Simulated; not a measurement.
# CaPd: one candidate of a structure search, part 2 of 3

The task: take a trial cell of CaPd to zero force and stress.

DFT PBE, scalar-relativistic, plane waves, PAW.

### 3 Coarse relaxation

Contents of input.yaml:

```yaml
crystal:
  lattice:
    - [4.957788, 0.0, 0.0]
    - [-2.478894, 4.29357, 0.0]
    - [0.0, 0.0, 16.0]
  atoms:
    - { symbol: Ca, position: [0.0, 0.0, 0.46837487] }
    - { symbol: Pd, position: [0.66666667, 0.33333333, 0.53162513] }
  periodic: [true, true, false]
basis:
  ecutwfc: 420
kpoints:
  mp_grid: { grid: [6, 6, 1] }
hamiltonian:
  xc: pbe
scf:
  occupations: { method: gaussian, width: 0.1 }
  lower_state_search: "off"
output:
  forces: true
  stress: true
  eigenvalues: true
relax:
  adjacent_minimum: "off"
  f_tol: 0.04
  max_steps: 70
  cell: { stress_2d_tol: 0.16 }
```

Command:

```sh
$ dft run input.yaml --threads 1 --pin off --max-ram 2560MiB --backend cpu --events-out ev --progress --plain --runs-dir out
```

Output:

```text
Warning: crystal.periodic: the lattice vector that does not repeat stood 0.000° off the slab's normal, 16.000 Å along it as the deck builds it. The run solves the slab on a vector along the normal, 25.824 Å long, with every atom where it was (on the deck's vector they left 14.99 Å outside them, and the widest stretch free of ions among them is 1.01 Å). A fractional position that the run reports is one of the run's cell, which starts as this one, and not of the deck's: it goes into a deck with that cell's vectors. The slab on that cell runs as it stands in a deck that lists each atom with its symbol and moment, types crystal.periodic and leaves out crystal.checkpoint, crystal.saddle_side, crystal.structure_sha256, crystal.space_group, crystal.setting, crystal.reduce_to_primitive, crystal.supercell, crystal.defects and each atom's wyckoff. Where those keys changed the vectors of the plane, lay the indices of each lattice_plane and lattice_line anew on these rows. Along the normal they count this vector already. An outside_sphere can name other atoms there (type this run's as sites). In the order of the run's atom list the slab is: crystal.lattice: [[4.957788, 0.0, 0.0], [-2.478894, 4.29357, 0.0], [0.0, -0.0, 25.82400832]]; position: [0.0, 0.0, 0.29019499324572706]; position: [0.6666666700000001, 0.33333333, 0.32938349363109254];
Warning: RAYON_NUM_THREADS=1 ignored (pool sized by the plan → 1); use --threads N
crystal.periodic: the lattice vector that does not repeat stood 0.000° off the slab's normal, 16.000 Å along it as the deck builds it. The run solves the slab on a vector along the normal, 25.824 Å long, with every atom where it was (on the deck's vector they left 14.99 Å outside them, and the widest stretch free of ions among them is 1.01 Å). A fractional position that the run reports is one of the run's cell, which starts as this one, and not of the deck's: it goes into a deck with that cell's vectors. The slab on that cell runs as it stands in a deck that lists each atom with its symbol and moment, types crystal.periodic and leaves out crystal.checkpoint, crystal.saddle_side, crystal.structure_sha256, crystal.space_group, crystal.setting, crystal.reduce_to_primitive, crystal.supercell, crystal.defects and each atom's wyckoff. Where those keys changed the vectors of the plane, lay the indices of each lattice_plane and lattice_line anew on these rows. Along the normal they count this vector already. An outside_sphere can name other atoms there (type this run's as sites). In the order of the run's atom list the slab is: crystal.lattice: [[4.957788, 0.0, 0.0], [-2.478894, 4.29357, 0.0], [0.0, -0.0, 25.82400832]]; position: [0.0, 0.0, 0.29019499324572706]; position: [0.6666666700000001, 0.33333333, 0.32938349363109254];
Engine: dft, aarch64-unknown-linux-gnu
Pseudopotentials: kind: paw
Pseudopotential: Ca, paw, valence charge 10, recommended cutoff 420 eV (normal), Ca.paw
Pseudopotential: Pd, paw, valence charge 18, recommended cutoff 420 eV (normal), Pd.paw
Functional definition: PBE
  parameter kappa = 0.804
  parameter beta = 0.06672455060314922
  exchange = pbe_x(kappa = kappa, mu = beta*pi^2/3)
  correlation = pbe_c(beta = beta)
Crystal: 2 atoms, lattice volume = 549.706 Å³
Basis set: ecut = 420 eV, 10773 PW (Γ), exchange–correlation on 72×72×360 points (8 copies of the dense FFT grid, shifted against one another)
Bands: 18, of which v1, the nominal top of the filled ones, is band 14 counted from 1 (13 counted from 0)
Symmetry: 6 space group operations
Space group: P3m1 (ITA 156), of the structure as read, at distance tolerance 8.2e-5 Å
k-points: 7 of 36 (time reversal used)
Non-local potential: Ca, projectors of the file, l = 0: 3, l = 1: 2, l = 2: 2
Non-local potential: Pd, projectors of the file, l = 0: 2, l = 1: 2, l = 2: 2, l = 3: 1
PAW form: soft (Blöchl's): semilocal exchange-correlation on the pseudo side does not see the compensation charge
PAW one-centre angular grid: Ca, 110 points (default); XC on 64 Gauss nodes
PAW one-centre angular grid: Pd, 590 points (default); XC on 64 Gauss nodes
Initial density: superposition of atomic densities (neutral atoms: chi_scale 0, normalization atom), corrected by the library's trained network
Initial wavefunctions: pseudopotential atomic-orbital guess
Functional: x = pbe(κ = 0.804, μ = 0.2195149727645171), c = pbe(β = 0.06672455060314922)
SCF iter   1: F=—  HF=-8788.675137 eV  |F-HF|=—  |Δ(HF+E_count)|=         —  Δρ=9.94e-4  dr2=2.99e-2  ethr=1.77e-3  ⟨swp⟩=16.0  Hψ=1150  notcnv=0
preconditioner: auto → Resta (q_TF=auto, 1.661 Å⁻¹)  ε∞=3.9  [insulator: Δε(μ)=0.866 eV  Ē_g=3.225 eV  σ=0.100 eV  W_gap=1.00  n_scr=54 (ndim 8)  ℏωp=5.5 eV  f_vac=0.789  D(μ)=0.00/eV (n_scr^D=0)  ε∞_Penn≈3.9  vacuum switching on, ρ_ref=7.5e-4 e/Å³]
SCF iter   2: F=—  HF=-8788.677915 eV  |F-HF|=—  |Δ(HF+E_count)|=   2.78e-3  Δρ=1.34e-3  dr2=1.55e-2  ethr=1.07e-4  ⟨swp⟩=3.3  Hψ=277  notcnv=0
SCF iter   3: F=—  HF=-8788.677258 eV  |F-HF|=—  |Δ(HF+E_count)|=   6.57e-4  Δρ=5.96e-4  dr2=5.87e-3  ethr=5.53e-5  ⟨swp⟩=2.0  Hψ=166  notcnv=0
SCF iter   4: F=—  HF=-8788.677281 eV  |F-HF|=—  |Δ(HF+E_count)|=   2.30e-5  Δρ=2.23e-4  dr2=1.16e-3  ethr=2.10e-5  ⟨swp⟩=2.1  Hψ=160  notcnv=0
SCF iter   5: F=—  HF=-8788.677535 eV  |F-HF|=—  |Δ(HF+E_count)|=   2.54e-4  Δρ=7.85e-5  dr2=1.45e-4  ethr=4.15e-6  ⟨swp⟩=2.0  Hψ=148  notcnv=0
SCF iter   6: F=—  HF=-8788.677614 eV  |F-HF|=—  |Δ(HF+E_count)|=   7.90e-5  Δρ=2.50e-5  dr2=1.25e-5  ethr=5.18e-7  ⟨swp⟩=2.4  Hψ=187  notcnv=0
SCF iter   7: F=—  HF=-8788.677563 eV  |F-HF|=—  |Δ(HF+E_count)|=   5.10e-5  Δρ=8.01e-6  dr2=7.60e-7  ethr=4.47e-8  ⟨swp⟩=2.4  Hψ=180  notcnv=0
SCF iter   8: F=—  HF=-8788.677563 eV  |F-HF|=—  |Δ(HF+E_count)|=   7.18e-8  Δρ=6.10e-6  dr2=1.93e-7  ethr=2.71e-9  ⟨swp⟩=2.9  Hψ=221  notcnv=0
SCF iter   9: F=-8788.677563 eV  HF=-8788.677563 eV  |F-HF|=9.35e-9  |Δ(HF+E_count)|=   1.91e-8  Δρ=8.07e-7  dr2=6.04e-9  ethr=3.57e-10  ⟨swp⟩=9.4  Hψ=625  notcnv=0
SCF 1 converged in 9 iterations: F = -8788.677563 eV  dr2 = 6.04e-9
relax step   1: F+E_penalty+E_count = -8788.67756286 eV  Δ(F+E_penalty+E_count) = +0.000e0 eV  max|allowed force component| = 7.615e-1 eV/Å  Δτ_max = 0.0000 Å  P = -2.352 N/m  Ω = 549.706 Å³  fix = [c, alpha, beta]  reactions: c -0.000 N/m  (9 SCF iters, dr2 threshold 1.00e-7 eV, accepted)
Crystal: 2 atoms, lattice volume = 532.662 Å³
Basis set: ecut = 420 eV, 10413 PW (Γ), exchange–correlation on 72×72×360 points (8 copies of the dense FFT grid, shifted against one another)
Initial density: handed on by an earlier stage of this run
Initial wavefunctions: those handed on with the density
iter 1 solved again at ethr=7.48e-4 eV; its pass at ethr=3.10e-3 eV (dr2=2.10e-1 eV) is discarded
SCF iter   1: F=—  HF=-8788.992944 eV  |F-HF|=—  |Δ(HF+E_count)|=         —  Δρ=5.75e-3  dr2=2.18e-1  ethr=7.48e-4  ⟨swp⟩=2.0  Hψ=1174  notcnv=0
preconditioner: auto → Resta (q_TF=auto, 1.670 Å⁻¹)  ε∞=3.9  [insulator: Δε(μ)=0.817 eV  Ē_g=3.286 eV  σ=0.100 eV  W_gap=1.00  n_scr=54 (ndim 8)  ℏωp=5.6 eV  f_vac=0.804  D(μ)=0.00/eV (n_scr^D=0)  ε∞_Penn≈3.9  vacuum switching on, ρ_ref=7.8e-4 e/Å³]
SCF iter   2: F=—  HF=-8788.963849 eV  |F-HF|=—  |Δ(HF+E_count)|=   2.91e-2  Δρ=4.19e-3  dr2=9.43e-2  ethr=7.48e-4  ⟨swp⟩=3.7  Hψ=222  notcnv=0  defer=1
SCF iter   3: F=—  HF=-8788.953674 eV  |F-HF|=—  |Δ(HF+E_count)|=   1.02e-2  Δρ=1.79e-3  dr2=3.40e-2  ethr=3.37e-4  ⟨swp⟩=2.3  Hψ=240  notcnv=0
SCF iter   4: F=—  HF=-8788.951332 eV  |F-HF|=—  |Δ(HF+E_count)|=   2.34e-3  Δρ=8.40e-4  dr2=4.65e-3  ethr=1.21e-4  ⟨swp⟩=2.0  Hψ=167  notcnv=0
SCF iter   5: F=—  HF=-8788.951469 eV  |F-HF|=—  |Δ(HF+E_count)|=   1.37e-4  Δρ=1.94e-4  dr2=7.02e-4  ethr=1.66e-5  ⟨swp⟩=2.1  Hψ=191  notcnv=0
SCF iter   6: F=—  HF=-8788.951656 eV  |F-HF|=—  |Δ(HF+E_count)|=   1.87e-4  Δρ=7.54e-5  dr2=8.16e-5  ethr=2.51e-6  ⟨swp⟩=2.0  Hψ=163  notcnv=0
SCF iter   7: F=—  HF=-8788.951600 eV  |F-HF|=—  |Δ(HF+E_count)|=   5.60e-5  Δρ=2.22e-5  dr2=4.51e-6  ethr=2.92e-7  ⟨swp⟩=2.9  Hψ=204  notcnv=0
SCF iter   8: F=—  HF=-8788.951597 eV  |F-HF|=—  |Δ(HF+E_count)|=   2.82e-6  Δρ=6.39e-6  dr2=3.84e-7  ethr=1.61e-8  ⟨swp⟩=2.4  Hψ=200  notcnv=0
SCF iter   9: F=-8788.951597 eV  HF=-8788.951597 eV  |F-HF|=2.41e-8  |Δ(HF+E_count)|=   2.43e-7  Δρ=2.35e-6  dr2=5.69e-8  ethr=7.14e-10  ⟨swp⟩=11.6  Hψ=673  notcnv=0
SCF 2 converged in 9 iterations: F = -8788.951597 eV  dr2 = 5.69e-8
relax step   2: F+E_penalty+E_count = -8788.95159695 eV  Δ(F+E_penalty+E_count) = -2.740e-1 eV  max|allowed force component| = 2.591e-1 eV/Å  Δτ_max = 0.1924 Å  P = -1.629 N/m  Ω = 532.662 Å³  energy of the carried Pulay correction = +2.219e-4 eV  fix = [c, alpha, beta]  reactions: c -0.000 N/m  (9 SCF iters, dr2 threshold 2.00e-7 eV, accepted)
Crystal: 2 atoms, lattice volume = 498.840 Å³
Basis set: ecut = 420 eV, 9729 PW (Γ), exchange–correlation on 72×72×360 points (8 copies of the dense FFT grid, shifted against one another)
iter 1 solved again at ethr=4.19e-4 eV; its pass at ethr=3.10e-3 eV (dr2=1.17e-1 eV) is discarded
SCF iter   1: F=—  HF=-8789.094009 eV  |F-HF|=—  |Δ(HF+E_count)|=         —  Δρ=4.11e-3  dr2=1.21e-1  ethr=4.19e-4  ⟨swp⟩=2.0  Hψ=1094  notcnv=0
preconditioner: auto → Resta (q_TF=auto, 1.688 Å⁻¹)  ε∞=3.5  [insulator: Δε(μ)=0.827 eV  Ē_g=3.667 eV  σ=0.100 eV  W_gap=1.00  n_scr=42 (ndim 8)  ℏωp=5.8 eV  f_vac=0.804  D(μ)=0.00/eV (n_scr^D=0)  ε∞_Penn≈3.5  vacuum switching on, ρ_ref=9.8e-4 e/Å³]
SCF iter   2: F=—  HF=-8789.078340 eV  |F-HF|=—  |Δ(HF+E_count)|=   1.57e-2  Δρ=3.37e-3  dr2=5.84e-2  ethr=4.19e-4  ⟨swp⟩=3.6  Hψ=229  notcnv=0
SCF iter   3: F=—  HF=-8789.068976 eV  |F-HF|=—  |Δ(HF+E_count)|=   9.36e-3  Δρ=1.11e-3  dr2=8.83e-3  ethr=2.08e-4  ⟨swp⟩=2.0  Hψ=213  notcnv=0
SCF iter   4: F=—  HF=-8789.067984 eV  |F-HF|=—  |Δ(HF+E_count)|=   9.92e-4  Δρ=4.96e-4  dr2=1.34e-3  ethr=3.15e-5  ⟨swp⟩=2.1  Hψ=180  notcnv=0
SCF iter   5: F=—  HF=-8789.067902 eV  |F-HF|=—  |Δ(HF+E_count)|=   8.20e-5  Δρ=1.04e-4  dr2=2.26e-4  ethr=4.80e-6  ⟨swp⟩=2.4  Hψ=176  notcnv=0
SCF iter   6: F=—  HF=-8789.067891 eV  |F-HF|=—  |Δ(HF+E_count)|=   1.15e-5  Δρ=5.02e-5  dr2=3.33e-5  ethr=8.08e-7  ⟨swp⟩=2.6  Hψ=176  notcnv=0
SCF iter   7: F=—  HF=-8789.067825 eV  |F-HF|=—  |Δ(HF+E_count)|=   6.59e-5  Δρ=2.11e-5  dr2=3.18e-6  ethr=1.19e-7  ⟨swp⟩=2.9  Hψ=189  notcnv=0
SCF iter   8: F=-8789.067824 eV  HF=-8789.067824 eV  |F-HF|=1.95e-9  |Δ(HF+E_count)|=   1.22e-6  Δρ=3.54e-6  dr2=1.05e-7  ethr=7.14e-10  ⟨swp⟩=10.0  Hψ=792  notcnv=0
SCF 3 converged in 8 iterations: F = -8789.067824 eV  dr2 = 1.05e-7
relax step   3: F+E_penalty+E_count = -8789.06782392 eV  Δ(F+E_penalty+E_count) = -1.162e-1 eV  max|allowed force component| = 3.935e-3 eV/Å  Δτ_max = 0.1026 Å  P = -0.503 N/m  Ω = 498.840 Å³  energy of the carried Pulay correction = +6.835e-4 eV  fix = [c, alpha, beta]  reactions: c -0.000 N/m  (8 SCF iters, dr2 threshold 2.00e-7 eV, accepted)
[... 13 lines left out ...]
relax step   4: F+E_penalty+E_count = -8789.07652400 eV  Δ(F+E_penalty+E_count) = -8.700e-3 eV  max|allowed force component| = 5.523e-2 eV/Å  Δτ_max = 0.0066 Å  P = -0.039 N/m  Ω = 485.645 Å³  energy of the carried Pulay correction = +8.718e-4 eV  fix = [c, alpha, beta]  reactions: c -0.000 N/m  (8 SCF iters, dr2 threshold 2.00e-7 eV, accepted)
[... 12 lines left out ...]
relax step   5: F+E_penalty+E_count = -8789.07889779 eV  Δ(F+E_penalty+E_count) = -2.374e-3 eV  max|allowed force component| = 5.844e-2 eV/Å  Δτ_max = 0.0189 Å  P = -0.025 N/m  Ω = 483.233 Å³  energy of the carried Pulay correction = +9.068e-4 eV  fix = [c, alpha, beta]  reactions: c -0.000 N/m  (7 SCF iters, dr2 threshold 1.91e-7 eV, accepted)
[... 12 lines left out ...]
relax step   6: F+E_penalty+E_count = -8789.08134412 eV  Δ(F+E_penalty+E_count) = -2.446e-3 eV  max|allowed force component| = 5.752e-2 eV/Å  Δτ_max = 0.0196 Å  P = -0.033 N/m  Ω = 481.193 Å³  energy of the carried Pulay correction = +9.365e-4 eV  fix = [c, alpha, beta]  reactions: c -0.000 N/m  (7 SCF iters, dr2 threshold 2.00e-7 eV, accepted)
[... 12 lines left out ...]
relax step   7: F+E_penalty+E_count = -8789.08377707 eV  Δ(F+E_penalty+E_count) = -2.433e-3 eV  max|allowed force component| = 5.529e-2 eV/Å  Δτ_max = 0.0195 Å  P = -0.040 N/m  Ω = 478.925 Å³  energy of the carried Pulay correction = +9.696e-4 eV  fix = [c, alpha, beta]  reactions: c -0.000 N/m  (7 SCF iters, dr2 threshold 2.00e-7 eV, accepted)
[... 18 lines left out ...]
relax step   8: F+E_penalty+E_count = -8789.08620158 eV  Δ(F+E_penalty+E_count) = -2.425e-3 eV  max|allowed force component| = 1.617e-1 eV/Å  Δτ_max = 0.1938 Å  P = -0.475 N/m  Ω = 457.944 Å³  energy of the carried Pulay correction = +1.283e-3 eV  fix = [c, alpha, beta]  reactions: c -0.000 N/m  (11 SCF iters, dr2 threshold 1.91e-7 eV, accepted)
[... 14 lines left out ...]
relax step   9: F+E_penalty+E_count = -8789.09579153 eV  Δ(F+E_penalty+E_count) = -9.590e-3 eV  max|allowed force component| = 2.201e-2 eV/Å  Δτ_max = 0.0312 Å  P = -0.046 N/m  Ω = 452.001 Å³  energy of the carried Pulay correction = +1.375e-3 eV  fix = [c, alpha, beta]  reactions: c -0.000 N/m  (8 SCF iters, dr2 threshold 2.00e-7 eV, accepted)
Basis set: ecut = 420 eV, 8877 PW (Γ), exchange–correlation on 64×64×360 points (8 copies of the dense FFT grid, shifted against one another)
Initial wavefunctions: pseudopotential atomic-orbital guess (no wavefunctions were taken with the density)
iter 1 solved again at ethr=5.49e-6 eV; its pass at ethr=3.10e-3 eV (dr2=1.54e-3 eV) is discarded
SCF iter   1: F=—  HF=-8789.093903 eV  |F-HF|=—  |Δ(HF+E_count)|=         —  Δρ=1.18e-4  dr2=9.62e-6  ethr=5.49e-6  ⟨swp⟩=4.0  Hψ=1494  notcnv=0
eigensolver tolerance schedule: the retry pair's looser diagonalisation over-reported the residual by 158.85 of it (diagonalisation noise at 0.39 of the residual, at the tolerance the schedule requests for it); recorded, not acted on — ethr = c·dr2/N_el stays at c = 1.0e-1
preconditioner: auto → Resta (q_TF=auto, 1.716 Å⁻¹)  ε∞=3.4  [insulator: Δε(μ)=0.841 eV  Ē_g=3.911 eV  σ=0.100 eV  W_gap=1.00  n_scr=44 (ndim 8)  ℏωp=6.1 eV  f_vac=0.798  D(μ)=0.00/eV (n_scr^D=0)  ε∞_Penn≈3.4  vacuum switching on, ρ_ref=1.1e-3 e/Å³]
SCF iter   2: F=—  HF=-8789.093916 eV  |F-HF|=—  |Δ(HF+E_count)|=   1.31e-5  Δρ=5.84e-5  dr2=3.86e-6  ethr=3.44e-8  ⟨swp⟩=3.0  Hψ=265  notcnv=0
SCF iter   3: F=—  HF=-8789.093933 eV  |F-HF|=—  |Δ(HF+E_count)|=   1.69e-5  Δρ=3.83e-5  dr2=1.12e-5  ethr=1.38e-8  ⟨swp⟩=3.0  Hψ=196  notcnv=0
SCF iter   4: F=—  HF=-8789.093920 eV  |F-HF|=—  |Δ(HF+E_count)|=   1.35e-5  Δρ=5.62e-6  dr2=3.86e-8  ethr=1.38e-8  ⟨swp⟩=2.4  Hψ=177  notcnv=0
SCF iter   5: F=—  HF=-8789.094016 eV  |F-HF|=—  |Δ(HF+E_count)|=   9.61e-5  Δρ=2.22e-6  dr2=6.82e-9  ethr=1.38e-10  ⟨swp⟩=2.7  Hψ=237  notcnv=0
SCF iter   6: F=—  HF=-8789.094016 eV  |F-HF|=—  |Δ(HF+E_count)|=   1.19e-8  Δρ=2.88e-7  dr2=3.09e-10  ethr=2.44e-11  ⟨swp⟩=2.4  Hψ=254  notcnv=0
SCF iter   7: F=-8789.094016 eV  HF=-8789.094016 eV  |F-HF|=2.55e-11  |Δ(HF+E_count)|=  1.66e-10  Δρ=5.04e-8  dr2=1.86e-11  ethr=1.00e-12  ⟨swp⟩=12.4  Hψ=696  notcnv=0
SCF 10 converged in 7 iterations: F = -8789.094016 eV  dr2 = 1.86e-11
relax step  10: F+E_penalty+E_count = -8789.09401566 eV  Δ(F+E_penalty+E_count) = +1.776e-3 eV  max|allowed force component| = 2.175e-2 eV/Å  Δτ_max = 0.0000 Å  P = -0.047 N/m  Ω = 452.001 Å³  fix = [c, alpha, beta]  reactions: c -0.000 N/m  stress off target by 4.66e-2 N/m on what of the cell is left free  SCF on the basis re-selected at this cell (its energy is not comparable with the rows above)  (7 SCF iters)
basis re-selected at this cell: Δ(F+E_penalty+E_count) = +1.776e-3 eV, ΔP = -0.000 N/m vs the last step (what re-selecting the basis moved, of the pressure what is left beyond the Pulay correction that the steps carried, after the strain that the cell walked since its last selection, with what the two solves' SCF thresholds leave and, on support functions, any second-order correction that the steps lacked; it is no measure of the basis error at this ecutwfc). The dense FFT grid was sized anew with the basis: this SCF ran on 32×32×180 points, the steps before it on 36×36×180, so part of this shift can come from that change (see relax.cell in the input reference). This SCF's stress stands 4.66e-2 N/m from its target on what of the cell is left free (relax.cell.stress_2d_tol is 1.60e-1 N/m) and its largest allowed force component is 2.17e-2 eV/Å (relax.f_tol is 4.00e-2 eV/Å): within both
SCF converged after 7 iterations
Free energy (F): -8789.094016 eV
Harris-Foulkes:  -8789.094016 eV  (|F-HF|=2.55e-11)
Internal energy: -8789.094016 eV  (E = F + TS)
E sigma→0 (E₀):  -8789.094016 eV
Fermi energy:    -3.115675 eV
--- Per-component energies (eV) ---
  E_band       = -790.687542
  E_kinetic    = 796.915966
  E_local      = -27025.337291  (includes V_loc(G=0)·N_el)
  E_nonlocal   = 281.665871
  E_hartree    = 12967.828331
  E_xc         = -304.876753
  E_vxc        = -381.084572  (∫ρ·V_xc dr)
  E_paw        = -4610.841719  (= ΣΔE_a)
  E_vpaw       = -398.504837  (= ΣTr[D̂ρ^β])
  E_aug_tail   = 0.000203  (compensation charges beyond the density's cutoff)
  E_ewald      = 9105.551376
  E_smearing   = -0.000000  (= −TS)
  E_closure    = -0.000000  (closes the sum)
  Σ components = -8789.094016   (vs F -8789.094016, Δ=0.00e0)
--- Forces (eV/Å), atoms counted from 1 ---
  atom   1  Ca     0.00000000    -0.00000000     0.02174797
  atom   2  Pd    -0.00000000     0.00000000    -0.02174971
  max |Σ_I F_I| component: 1.74e-6 eV/Å
--- 2D stress c σ (N/m, compression-positive) ---
       -0.046569      -0.000000      -0.000000
       -0.000000      -0.046569       0.000000
       -0.000000       0.000000      -0.000000
  P = ½ c Tr σ = -0.0466 N/m
--- Band table (eV; the first three rows and the last of 7) ---
  k-point 0: bands = ["-86.5855", "-52.4063", "-52.4063", "-52.2812", "-44.5535", "-25.7094", "-25.5221", "-25.5221", "-6.0612", "-5.2767", "-5.2767", "-5.0275", "-5.0275", "-4.9172", "-2.6792 (-2.6792°)", "-1.4892 (-1.4903°)", "-0.5647", "-0.4363"]
  k-point 1: bands = ["-86.5855", "-52.4067", "-52.4064", "-52.2811", "-44.5528", "-25.7082", "-25.5278", "-25.5226", "-5.7761", "-5.3260", "-5.2649", "-5.0651", "-4.9901", "-4.8797", "-2.4500 (-2.4500°)", "-1.2861 (-1.2867°)", "-0.8333", "-0.3169"]
  k-point 2: bands = ["-86.5855", "-52.4074", "-52.4065", "-52.2810", "-44.5513", "-25.7059", "-25.5390", "-25.5235", "-5.4962", "-5.2093", "-5.1656", "-5.0473", "-4.9529", "-4.6154", "-2.0298", "-1.6763 (-1.6763°)", "-0.6477", "-0.0600"]
  k-point 6: bands = ["-86.5855", "-52.4078", "-52.4068", "-52.2809", "-44.5502", "-25.7041", "-25.5387", "-25.5330", "-5.5308", "-5.1995", "-5.1012", "-5.0286", "-5.0017", "-3.5335", "-1.7168", "-1.4754", "-1.0721", "-0.7244"]
  ° read free of the cell's end (the report's vacuum.weakly_bound_levels)
--- Relaxed structure (9 steps of the walk, 9 accepted, 1 SCFs on fresh bases) ---
  F+E_penalty+E_count = -8789.09401566 eV   max|allowed force component| = 2.175e-2 eV/Å   (the final SCF, on the basis selected at the relaxed cell)
  cell:  # Å, volume = 452.0007 Å³
    - [4.495649012982319, -3.1082821497502318e-34, -6.662814021587314e-80]
    - [-2.2478245064911593, 3.8933462517411264, 4.1861039525493526e-80]
    - [-3.4705108776889405e-79, 5.1406405447214095e-80, 25.82400832]
  atoms:
    - { symbol: Ca, position: [4.372908512820504e-17, -1.3877787807814457e-17, 0.293333465504411] }
    - { symbol: Pd, position: [0.6666666666666667, 0.3333333333333333, 0.3262450213724087] }
```

It took 90 s on 1 thread of Arm Neoverse V1, shared host; peak memory 0.56 GiB.

The steps of the relaxation:

```tsv
step	energy from step 1 (eV/cell)	largest force component (eV/Å)	area (Å²)
1	0.0000	0.7615	21.287
2	-0.2740	0.2591	20.627
3	-0.3903	0.0039	19.317
4	-0.3990	0.0552	18.806
5	-0.4013	0.0584	18.713
6	-0.4038	0.0575	18.634
7	-0.4062	0.0553	18.546
8	-0.4086	0.1617	17.733
9	-0.4182	0.0220	17.503
10	-0.4165	0.0217	17.503
```

Step 1 is the start. The plane-wave basis is chosen anew at step 10, where the geometry repeats and the energy can jump. The program itself set the box along c to 25.8 Å, to cut off the images.

```tsv
	before	after
a (Å)	4.958	4.496
b (Å)	4.958	4.496
γ (°)	120.0	120.0
area (Å²/atom)	10.64	8.75
thickness between outermost nuclei (Å)	1.01	0.85
shortest distance (Å)	3.036	2.731
layer group	p3m1 (No. 69)	p3m1 (No. 69)
```

[end of part 2 of 3]
